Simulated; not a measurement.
# CsI(111) (Fm-3m bulk, slab 11 Å thick): relaxation and tunnelling images

Aim: relax CsI(111) (Fm-3m bulk, slab 11 Å thick), then simulate its STM images at several biases.

Computed with an electronic-structure code (DFT PBE, scalar-relativistic, plane waves, PAW, unless a step's input says otherwise).

## 1. The starting structure

It takes space group P3m1 (No. 156, trigonal). Conventional cell: a = 5.523 Å, b = 5.523 Å, c = 29.273 Å, α = 90.00°, β = 90.00°, γ = 120.00°. Around I (site symmetry 3m) lie 3 Cs at 3.91 Å. Cs (site symmetry 3m) has 6 I at 3.91 Å as nearest neighbours. I (site symmetry 3m) is surrounded by 6 Cs at 3.91 Å. Cs (site symmetry 3m) is surrounded by 3 I at 3.91 Å.

Coordinates:

```cif
data_structure
_symmetry_space_group_name_H-M 'P3m1'
_symmetry_Int_Tables_number 156
_cell_length_a 5.5226
_cell_length_b 5.5226
_cell_length_c 29.2730
_cell_angle_alpha 90.000
_cell_angle_beta 90.000
_cell_angle_gamma 120.000
_cell_volume 773.19
loop_
_atom_site_label
_atom_site_type_symbol
_atom_site_symmetry_multiplicity
_atom_site_Wyckoff_symbol
_atom_site_fract_x
_atom_site_fract_y
_atom_site_fract_z
_atom_site_occupancy
I1 I 1 b 0.33333 0.66667 0.30745 1
Cs1 Cs 1 c 0.66667 0.33333 0.38447 1
I2 I 1 a 0.00000 0.00000 0.46149 1
Cs2 Cs 1 b 0.33333 0.66667 0.53851 1
I3 I 1 c 0.66667 0.33333 0.61553 1
Cs3 Cs 1 a 0.00000 0.00000 0.69255 1
```

Slab cut from the bulk at the bulk's listed lattice constants, lower half held.

## 2. Relaxing the atoms

File input.yaml:

```yaml
crystal:
  lattice:
    - [5.52261887, 0.0, 0.0]
    - [-2.76130943, 4.78272824, 0.0]
    - [0.0, 0.0, 29.2729983742]
  atoms:
    - { symbol: I, position: [0.33333333, 0.66666667, 0.3074505688] }
    - { symbol: Cs, position: [0.66666667, 0.33333333, 0.3844703393] }
    - { symbol: I, position: [0.0, 0.0, 0.4614901098] }
    - { symbol: Cs, position: [0.33333333, 0.66666667, 0.5385098902] }
    - { symbol: I, position: [0.66666667, 0.33333333, 0.6155296607] }
    - { symbol: Cs, position: [0.0, 0.0, 0.6925494312] }
basis:
  ecutwfc: 420.0
  fft_grid_basis: typed
kpoints:
  mp_grid: { grid: [6, 6, 1] }
hamiltonian:
  xc: pbe
  pseudopotentials: { kind: paw }
scf:
  occupations: { method: gaussian, width: 0.05 }
output:
  forces: true
  eigenvalues: true
efield:
  axis: 3
  dipole_correction: true
  ramp_width: 0.04
relax:
  adjacent_minimum: "off"
  f_tol: 0.04
  max_steps: 40
  constraints: [{ sites: [0, 1, 2] }]
```

Run with:

```sh
$ dft run input.yaml --threads 1 --pin off --max-ram 2211MiB --backend cpu --events-out ev --progress --plain --runs-dir out
```

Output, cut to the lines that bear on the results:

```text
Warning: RAYON_NUM_THREADS=1 ignored (pool sized by the plan → 1); use --threads N
[...]
Pseudopotentials: kind: paw
Pseudopotential: I, paw, valence charge 17, recommended cutoff 420 eV (normal), I.paw
Pseudopotential: Cs, paw, valence charge 9, recommended cutoff 420 eV (normal), Cs.paw
Functional definition: PBE
[...]
Crystal: 6 atoms, lattice volume = 773.193 Å³
Basis set: ecut = 420 eV, 15151 PW (Γ), exchange–correlation on 80×80×400 points (8 copies of the dense FFT grid, shifted against one another)
Bands: 47, of which v1, the nominal top of the filled ones, is band 39 counted from 1 (38 counted from 0)
Symmetry: 6 space group operations
Space group: P3m1 (ITA 156), of the structure as read, at distance tolerance 9.2e-5 Å
k-points: 7 of 36 (time reversal used)
[...]
SCF iter   1: F=—  HF=-39558.293264 eV  |F-HF|=—  |Δ(HF+E_count)|=         —  Δρ=2.33e-3  dr2=1.98e0  ethr=1.77e-3  p=0.674 e·Å  D=1.58e-1 V/Å  ΔV_dip=-4.62 eV  dr2_dipole=1.68e0  V_vac-E_F(+/−)=2.47/7.09 eV  ⟨swp⟩=16.7  Hψ=2139  notcnv=0  defer=3
[...]
relax step   1: F+E_penalty+E_count = -39558.25353003 eV  Δ(F+E_penalty+E_count) = +0.000e0 eV  max|allowed force component| = 4.341e-1 eV/Å  Δτ_max = 0.0000 Å  (11 SCF iters, dr2 threshold 4.00e-5 eV, accepted)
[...]
relax step   4: F+E_penalty+E_count = -39558.37645457 eV  Δ(F+E_penalty+E_count) = -5.834e-7 eV  max|allowed force component| = 2.784e-2 eV/Å  Δτ_max = 0.0000 Å  (2 SCF iters, accepted)
[...]
relax step   5: F+E_penalty+E_count = -39558.37744562 eV  Δ(F+E_penalty+E_count) = -9.910e-4 eV  max|allowed force component| = 5.838e-3 eV/Å  Δτ_max = 0.0498 Å  (9 SCF iters, accepted)
SCF converged after 9 iterations
Free energy (F): -39558.377446 eV
[...]
E sigma→0 (E₀):  -39558.369570 eV
Entropy (-TS):   -0.015752 eV (-2.625 meV/atom)
Fermi energy:    -0.658406 eV
Dipole field:    D = 0.168754 V/Å  (p = 0.721075 e·Å, saw-weighted, corrected)
Work function:   Φ+ = 2.2001 eV   Φ− = 7.1402 eV
Levels:          The Fermi level and band energies are counted from a zero that moves with the ramp; work functions are not
[...]
--- Forces (eV/Å), atoms counted from 1 ---
  atom   1  I     -0.00000000     0.00000000     0.38738052
  atom   2  Cs     0.00000000    -0.00000000    -0.66691882
  atom   3  I     -0.00000000     0.00000000     0.27578133
  atom   4  Cs     0.00000000    -0.00000000    -0.00583770
  atom   5  I     -0.00000000     0.00000000     0.00420995
  atom   6  Cs     0.00000000    -0.00000000     0.00535292
[...]
--- Band table (eV; the first three rows and the last of 7) ---
[...]
--- Relaxed structure (5 steps of the walk, 5 accepted, 0 SCFs on fresh bases) ---
  F+E_penalty+E_count = -39558.37744562 eV   max|allowed force component| = 5.838e-3 eV/Å
  atoms:
    - { symbol: I, position: [0.3333333333333333, 0.6666666666666666, 0.30745056879999993] }
    - { symbol: Cs, position: [0.6666666666666665, 0.3333333333333333, 0.38447033929999996] }
    - { symbol: I, position: [0.0, 0.0, 0.4614901097999999] }
    - { symbol: Cs, position: [0.3333333333333333, 0.6666666666666666, 0.5271101826464006] }
    - { symbol: I, position: [0.6666666666666665, 0.3333333333333333, 0.6210913662547382] }
    - { symbol: Cs, position: [7.360545296672801e-19, -7.360545310000796e-19, 0.6860502371165877] }
```

It took 2.1 min on 1 thread of Arm Neoverse V2, shared host; peak memory 0.8 GiB.

Relaxation path:

| step | E - E(step 1) (eV/cell) | largest force component (eV/Å) |
| --- | --- | --- |
| 1 | 0.0000 | 0.4341 |
| 2 | -0.0621 | 0.3186 |
| 3 | -0.1229 | 0.0279 |
| 4 | -0.1229 | 0.0278 |
| 5 | -0.1239 | 0.0058 |

Step 1 is the start.

The cell repeats along c, and a dipole correction in the vacuum removes the field between the copies.

Atoms 1, 2, 3, counted from 1, stay fixed.

From the log: work function 2.20 eV (top face), 7.14 eV (bottom face); dipole along +c 0.721 e·Å per cell.

(Continued in part 2 of 2.)
